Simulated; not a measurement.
# PtTe (TePt-type): the equilibrium volume

Aim: the volume at which the pressure of PtTe (TePt-type) vanishes.

The COD entry's cell or inner coordinates are ideal or old and differ from later refinements, so a difference from it is no clean test against experiment.

Computed with an electronic-structure code (DFT r²SCAN, scalar-relativistic, plane waves, PAW (the target; the first runs use scalar-relativistic PBE), unless a step's input says otherwise).

3 further runs of the same task are left out: 1 that didn't finish, 2 set aside as unsound or not needed. Runs told in other sessions of the task aren't counted.

## 1. The system as given

It takes space group R-3m (No. 166, trigonal). Conventional cell: a = 3.976 Å, b = 3.976 Å, c = 20.049 Å, α = 90.00°, β = 90.00°, γ = 120.00°. Te (site symmetry 3m) is surrounded by 3 Pt at 2.60 Å. Pt (site symmetry 3m) is surrounded by 3 Te at 2.60 Å and 3 Pt at 2.73 Å.

Structure file:

```cif
data_structure
_symmetry_space_group_name_H-M 'R-3m:H'
_symmetry_Int_Tables_number 166
_cell_length_a 3.9763
_cell_length_b 3.9763
_cell_length_c 20.0495
_cell_angle_alpha 90.000
_cell_angle_beta 90.000
_cell_angle_gamma 120.000
_cell_volume 274.53
loop_
_atom_site_label
_atom_site_type_symbol
_atom_site_symmetry_multiplicity
_atom_site_Wyckoff_symbol
_atom_site_fract_x
_atom_site_fract_y
_atom_site_fract_z
_atom_site_occupancy
Te1 Te 6 c 0.66667 0.33333 0.93133 1
Pt1 Pt 6 c 0.00000 0.00000 0.87033 1
```

Starting moments: Pt 2.00 μB.

## 2. Full relaxation (PBE, 6×6×6 mesh)

File input.yaml:

```yaml
crystal:
  lattice:
    - [1.9881494507, 1.1478586206, 6.6831603579]
    - [-1.9881494507, 1.1478586206, 6.6831603579]
    - [0.0, -2.2957172412, 6.6831603579]
  atoms:
    - { symbol: Te, position: [0.598, 0.598, 0.598] }
    - { symbol: Te, position: [0.402, 0.402, 0.402] }
    - { symbol: Pt, position: [0.8703333333, 0.8703333333, 0.8703333333], spin: 2.0 }
    - { symbol: Pt, position: [0.1296666667, 0.1296666667, 0.1296666667], spin: 2.0 }
basis:
  ecutwfc: 420
  ecutrho_ratio: 4
kpoints:
  mp_grid: { grid: [6, 6, 6] }
hamiltonian:
  xc: pbe
scf:
  occupations: { method: gaussian, width: 0.05 }
output:
  forces: true
  stress: true
  eigenvalues: true
  populations: true
magnetization:
  spin_polarized: true
relax:
  f_tol: 0.03
  max_steps: 60
  cell: { stress_tol: 0.3 }
```

On the command line:

```console
dft run input.yaml --threads 4 --pin off --max-ram 7168MiB --backend cpu --events-out ev --progress --plain --runs-dir out
```

Output:

```text
Warning: RAYON_NUM_THREADS=4 ignored (pool sized by the plan → 4); use --threads N
basis.fft_grid_basis auto: the FFT boxes are laid along the combinations [[1, 0, -1], [0, 1, -1], [0, 0, 1]] of the cell's own vectors, 3.976, 3.976 and 7.066 Å long. The dense box has 27×27×48 points. Along the cell's own vectors, as sized, it would have 48×48×48, 3.16 times as many. Of the 12 symmetry operations that the crystal satisfies within crystal.symmetry.tolerance (time reversal apart; of a slab, those that keep its plane) the dense box along the cell's own vectors carries 12, and the one as laid loses 8 of those. basis.fft_grid_basis: typed keeps the cell's own vectors: state it where this run's energies or levels are differenced outside the engine with another run's, or held beside a run that keeps those vectors.
Engine: dft, aarch64-unknown-linux-gnu
Pseudopotentials: kind: paw
Pseudopotential: Te, paw, valence charge 16, recommended cutoff 420 eV (normal), Te.paw
Pseudopotential: Pt, paw, valence charge 18, recommended cutoff 420 eV (normal), Pt.paw
Functional definition: PBE
  parameter kappa = 0.804
  parameter beta = 0.06672455060314922
  exchange = pbe_x(kappa = kappa, mu = beta*pi^2/3)
  correlation = pbe_c(beta = beta)
Crystal: 4 atoms, lattice volume = 91.510 Å³
Basis set: ecut = 420 eV, 1799 PW (Γ), FFT grids on a1−a3, a2−a3, a3, exchange–correlation on 54×54×96 points (8 copies of the dense FFT grid, shifted against one another)
Bands: 44, of which v1, the nominal top of the filled ones, is band 34 counted from 1 (33 counted from 0)
Symmetry: 12 space group operations
Space group: R-3m (ITA 166), of the structure as read, at distance tolerance 4.5e-5 Å
Magnetic group: BNS 166.97 (UNI 1327), of the structure as read, at distance tolerance 4.5e-5 Å
k-points: 32 of 216
Non-local potential: Te, projectors of the file, l = 0: 2, l = 1: 2, l = 2: 2, l = 3: 2
Non-local potential: Pt, projectors of the file, l = 0: 3, l = 1: 2, l = 2: 2, l = 3: 1
PAW form: soft (Blöchl's): semilocal exchange-correlation on the pseudo side does not see the compensation charge
PAW one-centre angular grid: Te, 590 points (default); XC on 64 Gauss nodes
PAW one-centre angular grid: Pt, 590 points (default); XC on 64 Gauss nodes
Initial density: superposition of atomic densities (chi_scale 0.1, normalization cell)
Starting moments: Σ|m| = 4 μB on 2 of 4 sites
Initial wavefunctions: pseudopotential atomic-orbital guess
Functional: x = pbe(κ = 0.804, μ = 0.2195149727645171), c = pbe(β = 0.06672455060314922)
iter 1 solved again at ethr=2.29e-3 eV; its pass at ethr=3.10e-3 eV (dr2=1.56e0 eV) is discarded
SCF iter   1: F=—  HF=-39006.031863 eV  |F-HF|=—  |Δ(HF+E_count)|=         —  Δρ=4.46e-2 (↑4.46e-2 ↓3.31e-2)  dr2=1.57e0  dr2_m=7.84e-1  M=0.690 μB ∫|m|=0.780 μB  β_m=0.30  ethr=2.29e-3  ⟨swp⟩=1.3  Hψ=15162  notcnv=0
Mixer restart at iter 1: flushing history
preconditioner: auto → Kerker (q_TF=auto, 2.597 Å⁻¹)  [metal: Δε(μ)=0.034 eV  Ē_g=10.228 eV  σ=0.050 eV  W_gap=0.37  n_scr=28 (ndim 8)  ℏωp=22.0 eV  f_vac=0.010  D(μ)=2.48/eV (n_scr^D=16)]
spin=Collinear: Kerker preconditioning applied to the charge; magnetization (m = ρ↑ − ρ↓) channel mixes plain (no charge-response kernel on spin).
SCF iter   2: F=—  HF=-39006.498535 eV  |F-HF|=—  |Δ(HF+E_count)|=   4.67e-1  Δρ=3.24e-2 (↑3.24e-2 ↓2.55e-2)  dr2=7.84e-1  dr2_m=4.55e-1  M=0.497 μB ∫|m|=0.604 μB  β_m=0.65  ethr=2.29e-3  ⟨swp⟩=2.0  Hψ=3432  notcnv=0
SCF iter   3: F=—  HF=-39007.241120 eV  |F-HF|=—  |Δ(HF+E_count)|=   7.43e-1  Δρ=4.99e-3 (↑3.18e-3 ↓4.99e-3)  dr2=1.02e-1  dr2_m=7.20e-3  M=0.132 μB ∫|m|=0.147 μB  β_m=0.82  ethr=1.15e-3  ⟨swp⟩=2.7  Hψ=4992  notcnv=0  defer=50
SCF iter   4: F=—  HF=-39007.245031 eV  |F-HF|=—  |Δ(HF+E_count)|=         —  Δρ=2.41e-3 (↑2.41e-3 ↓1.35e-3)  dr2=1.41e-2  dr2_m=1.69e-3  M=0.031 μB ∫|m|=0.031 μB  β_m=0.82  ethr=1.50e-4  ⟨swp⟩=2.2  Hψ=3680  notcnv=0  defer=270
Mixer restart at iter 4: flushing history
SCF iter   5: F=—  HF=-39007.243954 eV  |F-HF|=—  |Δ(HF+E_count)|=   1.08e-3  Δρ=6.46e-4 (↑6.46e-4 ↓6.40e-4)  dr2=4.87e-3  dr2_m=1.26e-4  M=0.013 μB ∫|m|=0.013 μB  β_m=0.91  ethr=2.08e-5  ⟨swp⟩=2.6  Hψ=4330  notcnv=0  defer=270
SCF iter   6: F=—  HF=-39007.243524 eV  |F-HF|=—  |Δ(HF+E_count)|=   4.30e-4  Δρ=2.64e-4 (↑2.59e-4 ↓2.64e-4)  dr2=1.26e-3  dr2_m=1.49e-6  M=0.003 μB ∫|m|=0.003 μB  β_m=0.96  ethr=7.17e-6  ⟨swp⟩=1.0  Hψ=2819  notcnv=0  defer=270
SCF iter   7: F=—  HF=-39007.243444 eV  |F-HF|=—  |Δ(HF+E_count)|=   8.03e-5  Δρ=8.02e-5 (↑8.02e-5 ↓7.93e-5)  dr2=4.76e-5  dr2_m=1.34e-6  M=-0.002 μB ∫|m|=0.002 μB  β_m=0.98  ethr=1.85e-6  ⟨swp⟩=2.0  Hψ=3467  notcnv=0  defer=270
SCF iter   8: F=—  HF=-39007.243445 eV  |F-HF|=—  |Δ(HF+E_count)|=   1.24e-6  Δρ=3.11e-5 (↑3.11e-5 ↓2.63e-5)  dr2=5.78e-6  dr2_m=5.69e-8  M=-0.001 μB ∫|m|=0.001 μB  β_m=0.98  ethr=7.01e-8  ⟨swp⟩=2.0  Hψ=3845  notcnv=0  defer=270
SCF iter   9: F=—  HF=-39007.243447 eV  |F-HF|=—  |Δ(HF+E_count)|=   1.59e-6  Δρ=1.35e-5 (↑1.27e-5 ↓1.35e-5)  dr2=1.15e-6  dr2_m=7.41e-9  M=-0.000 μB ∫|m|=0.000 μB  β_m=0.99  ethr=8.50e-9  ⟨swp⟩=2.0  Hψ=4426  notcnv=0  defer=270
SCF iter  10: F=—  HF=-39007.243447 eV  |F-HF|=—  |Δ(HF+E_count)|=   3.99e-7  Δρ=5.19e-6 (↑5.19e-6 ↓5.15e-6)  dr2=1.53e-7  dr2_m=3.59e-10  M=-0.000 μB ∫|m|=0.000 μB  β_m=0.99  ethr=1.69e-9  ⟨swp⟩=2.0  Hψ=4008  notcnv=0  defer=270
SCF iter  11: F=—  HF=-39007.243447 eV  |F-HF|=—  |Δ(HF+E_count)|=   1.25e-7  Δρ=2.68e-6 (↑2.38e-6 ↓2.68e-6)  dr2=4.09e-8  dr2_m=1.54e-10  M=0.000 μB ∫|m|=0.000 μB  β_m=1.00  ethr=1.47e-10  ⟨swp⟩=8.3  Hψ=12597  notcnv=0
SCF iter  12: F=-39007.243447 eV  HF=-39007.243447 eV  |F-HF|=2.28e-9  |Δ(HF+E_count)|=   7.86e-9  Δρ=8.57e-7 (↑8.57e-7 ↓8.54e-7)  dr2=3.78e-9  dr2_m=2.42e-11  M=0.000 μB ∫|m|=0.000 μB  ethr=6.02e-11  ⟨swp⟩=3.1  Hψ=6253  notcnv=0
WARN: the starting moments were not kept: the SCF closed with an absolute magnetisation of 1.3e-5 μB, where they sum to 4 μB in size (2 sites). That is at most 0.1 of that sum. Measured as dr2_m measures the in/out step, that magnetisation stands 9.9e-12 eV from none, at or under the dr2_threshold of 1.0e-7 eV: it is no larger than a step whose dr2_m would equal this threshold. The system may hold no moment; this SCF shows only that its start led to no more than that. To try another start: raise the starting moments (crystal.atoms[].spin, magnetization.per_species, magnetization.initial_magnetization, or on a non-collinear deck that types none of these the spinor_matrix: blocks that start its atoms; where the total moment is fixed, keep their sum and leave initial_magnetization as it is; typed ones take the place of any that the run laid by itself, positive ones on a crystal's lanthanoids without a Hubbard term where scf.initial_density.shell_occupations: [] is typed) or, if the notice of its spin-set hold's release reads "site moments contracting" or "site moments show no strong build", lengthen the hold (scf.mixing.spin_hold: { on: { confirm: 4 } }). Each may lead to a state that holds a moment. A second SCF, from the converged charge density, with the starting moments and any scf.initial_density.shell_occupations laid on it anew, would have followed, and was not run: the deck does not ask for one (magnetization.retry_lost_moments is false, the default). To let it run, set magnetization.retry_lost_moments: true and run the deck again, where that key's refused combinations let it; where memory then withholds it, that run's warning says so.
SCF 1 converged in 12 iterations: F = -39007.243447 eV  dr2 = 3.78e-9
relax step   1: F+E_penalty+E_count = -39007.24344726 eV  Δ(F+E_penalty+E_count) = +0.000e0 eV  max|allowed force component| = 2.075e-1 eV/Å  Δτ_max = 0.0000 Å  P = +3.724 GPa  Ω = 91.510 Å³  (12 SCF iters, dr2 threshold 1.00e-7 eV, accepted)
[... 21 lines left out ...]
relax step   2: F+E_penalty+E_count = -39007.22020531 eV  Δ(F+E_penalty+E_count) = +2.324e-2 eV  max|allowed force component| = 1.011e-1 eV/Å  Δτ_max = 0.1406 Å  P = -3.069 GPa  Ω = 102.415 Å³  energy of the carried Pulay correction = -2.990e-3 eV  (11 SCF iters, dr2 threshold 4.00e-7 eV, rejected (line search))
[... 19 lines left out ...]
relax step   3: F+E_penalty+E_count = -39007.28247902 eV  Δ(F+E_penalty+E_count) = -3.903e-2 eV  max|allowed force component| = 7.275e-2 eV/Å  Δτ_max = 0.0437 Å  P = -0.392 GPa  Ω = 96.197 Å³  energy of the carried Pulay correction = -1.328e-3 eV  (12 SCF iters, accepted)
[... 15 lines left out ...]
relax step   4: F+E_penalty+E_count = -39007.28333828 eV  Δ(F+E_penalty+E_count) = -8.593e-4 eV  max|allowed force component| = 1.812e-2 eV/Å  Δτ_max = 0.0068 Å  P = +0.040 GPa  Ω = 96.113 Å³  energy of the carried Pulay correction = -1.304e-3 eV  (7 SCF iters, dr2 threshold 4.00e-7 eV, accepted)
[... 13 lines left out ...]
relax step   5: F+E_penalty+E_count = -39007.28451922 eV  Δ(F+E_penalty+E_count) = -1.181e-3 eV  max|allowed force component| = 1.796e-2 eV/Å  Δτ_max = 0.0000 Å  P = +0.032 GPa  Ω = 96.113 Å³  stress off target by 5.36e-2 GPa  SCF on the basis re-selected at this cell (its energy is not comparable with the rows above)  (6 SCF iters)
basis re-selected at this cell: Δ(F+E_penalty+E_count) = -1.181e-3 eV, ΔP = -0.009 GPa vs the last step (what re-selecting the basis moved, of the pressure what is left beyond the Pulay correction that the steps carried, after the strain that the cell walked since its last selection, with what the two solves' SCF thresholds leave and, on support functions, any second-order correction that the steps lacked; it is no measure of the basis error at this ecutwfc). The dense FFT grid was sized anew with the basis: this SCF ran on 27×27×50 points, the steps before it on 27×27×48, so part of this shift can come from that change (see relax.cell in the input reference). This SCF's stress stands 5.36e-2 GPa from its target on what of the cell is left free (relax.cell.stress_tol is 3.00e-1 GPa) and its largest allowed force component is 1.80e-2 eV/Å (relax.f_tol is 3.00e-2 eV/Å): within both
SCF converged after 6 iterations
Magnetization: 0.0000 μB (34.0000 up, 34.0000 down)
Absolute magnetization: 0.0000 μB (∫|ρ↑−ρ↓|, with the PAW one-centre terms)
Spin contamination: 0.0000 ħ² per cell (⟨S²⟩ above its minimum at these occupations)
Per-site moments (μB) at R_I (Å): [(1.2652615575599804e-7, 1.0838546192582839), (1.265261558652334e-7, 1.083854619258284), (1.1263067912816021e-7, 1.0838546192582839), (1.1263067895329759e-7, 1.083854619258284)]
Free energy (F): -39007.284519 eV
Harris-Foulkes:  -39007.284519 eV  (|F-HF|=1.67e-10)
Internal energy: -39007.277560 eV  (E = F + TS)
E sigma→0 (E₀):  -39007.281040 eV
Entropy (-TS):   -0.006959 eV (-1.740 meV/atom)
Fermi energy:    13.408277 eV
--- Per-component energies (eV) ---
  E_band       = -994.962712
  E_kinetic    = 1637.786374
  E_local      = -7467.390025  (includes V_loc(G=0)·N_el)
  E_nonlocal   = -221.518423
  E_hartree    = 3604.893420
  E_xc         = -772.496627
  E_vxc        = -814.441640  (∫ρ·V_xc dr)
  E_paw        = -28233.880763  (= ΣΔE_a)
  E_vpaw       = -1339.187034  (= ΣTr[D̂ρ^β])
  E_aug_tail   = 0.000069  (compensation charges beyond the density's cutoff)
  E_ewald      = -7554.671586
  E_smearing   = -0.006959  (= −TS)
  E_closure    = -0.000000  (closes the sum)
  Σ components = -39007.284519   (vs F -39007.284519, Δ=0.00e0)
--- Forces (eV/Å), atoms counted from 1 ---
  atom   1  Te    -0.00000000     0.00000000     0.01795760
  atom   2  Te     0.00000000    -0.00000000    -0.01795760
  atom   3  Pt    -0.00000000    -0.00000000    -0.01439884
  atom   4  Pt     0.00000000     0.00000000     0.01439884
  max |Σ_I F_I| component: 3.47e-18 eV/Å
--- Stress (GPa, compression-positive) ---
        0.053558      -0.000000       0.000000
       -0.000000       0.053558       0.000000
        0.000000       0.000000      -0.012560
  P = ⅓ Tr σ = 0.0315 GPa (0.315 kbar)
--- Band table (eV; the first three rows and the last of 64) ---
  k-point 0 ↑: bands = ["-84.8764", "-84.8577", "-39.2172", "-39.2172", "-39.0984", "-39.0984", "-39.0410", "-38.9526", "-23.8726", "-23.8726", "-23.8709", "-23.8709", "-23.8499", "-23.8499", "-23.8485", "-23.8485", "-23.8426", "-23.8400", "0.4698", "1.7686", "7.0052", "8.1793", "8.1793", "8.8090", "8.8090", "9.2252", "10.5193", "10.5193", "11.5741", "11.5741", "11.7672", "14.0727", "14.1421", "14.1421", "14.5908", "16.0786", "16.0786", "17.9729", "19.4437", "19.7510", "19.7510", "21.3447", "21.6034", "21.6034"]
[... 3 lines left out ...]
--- Relaxed structure (4 steps of the walk, 3 accepted, 1 SCFs on fresh bases) ---
  F+E_penalty+E_count = -39007.28451922 eV   max|allowed force component| = 1.796e-2 eV/Å   (the final SCF, on the basis selected at the relaxed cell)
  cell:  # Å, volume = 96.1134 Å³
    - [2.0115442287406493, 1.1613656019502516, 6.856996872258634]
    - [-2.0115442287406493, 1.1613656019502516, 6.856996872258634]
    - [-3.888952197758523e-34, -2.3227312039005032, 6.856996872258634]
  atoms:
    - { symbol: Te, position: [0.5954981979474053, 0.5954981979474053, 0.5954981979474053] }
    - { symbol: Te, position: [0.4045018020525948, 0.4045018020525948, 0.4045018020525948] }
    - { symbol: Pt, position: [0.8691193804773953, 0.8691193804773953, 0.8691193804773953] }
    - { symbol: Pt, position: [0.13088061952260488, 0.13088061952260488, 0.13088061952260488] }
--- Löwdin populations: 4 sites ---
  site symbol       q [e]    m [muB]
     0     Te     15.9127     0.0000
     1     Te     15.9127     0.0000
     2     Pt     17.8860     0.0000
     3     Pt     17.8860     0.0000
  spilling = 0.005921 (of n_electrons = 68.000000)
```

Wall time 23 s (4 threads of Arm Neoverse V2, shared host); peak memory 0.55 GiB.

How the relaxation went:

```csv
step,energy from step 1 (meV/atom),largest force component (eV/Å),pressure (GPa),volume (Å³/atom)
1,0.0,0.207,3.72,22.878
2,5.8,0.101,-3.07,25.604
3,-9.8,0.073,-0.39,24.049
4,-10.0,0.018,0.04,24.028
5,-10.3,0.018,0.03,24.028
```

Step 1 is the start. Step 2 was tried and not accepted. Step 5 repeats the geometry before it on a plane-wave basis chosen anew for the final cell, which shifts the energy by -0.3 meV/atom. The run keeps the 12 symmetry operations that it found, so it can't reach a distortion that breaks them.

This gives: volume 24.028 Å³/atom, pressure 0.03 GPa, a metal on this mesh, no moment left.

(Continued in part 2 of 4.)
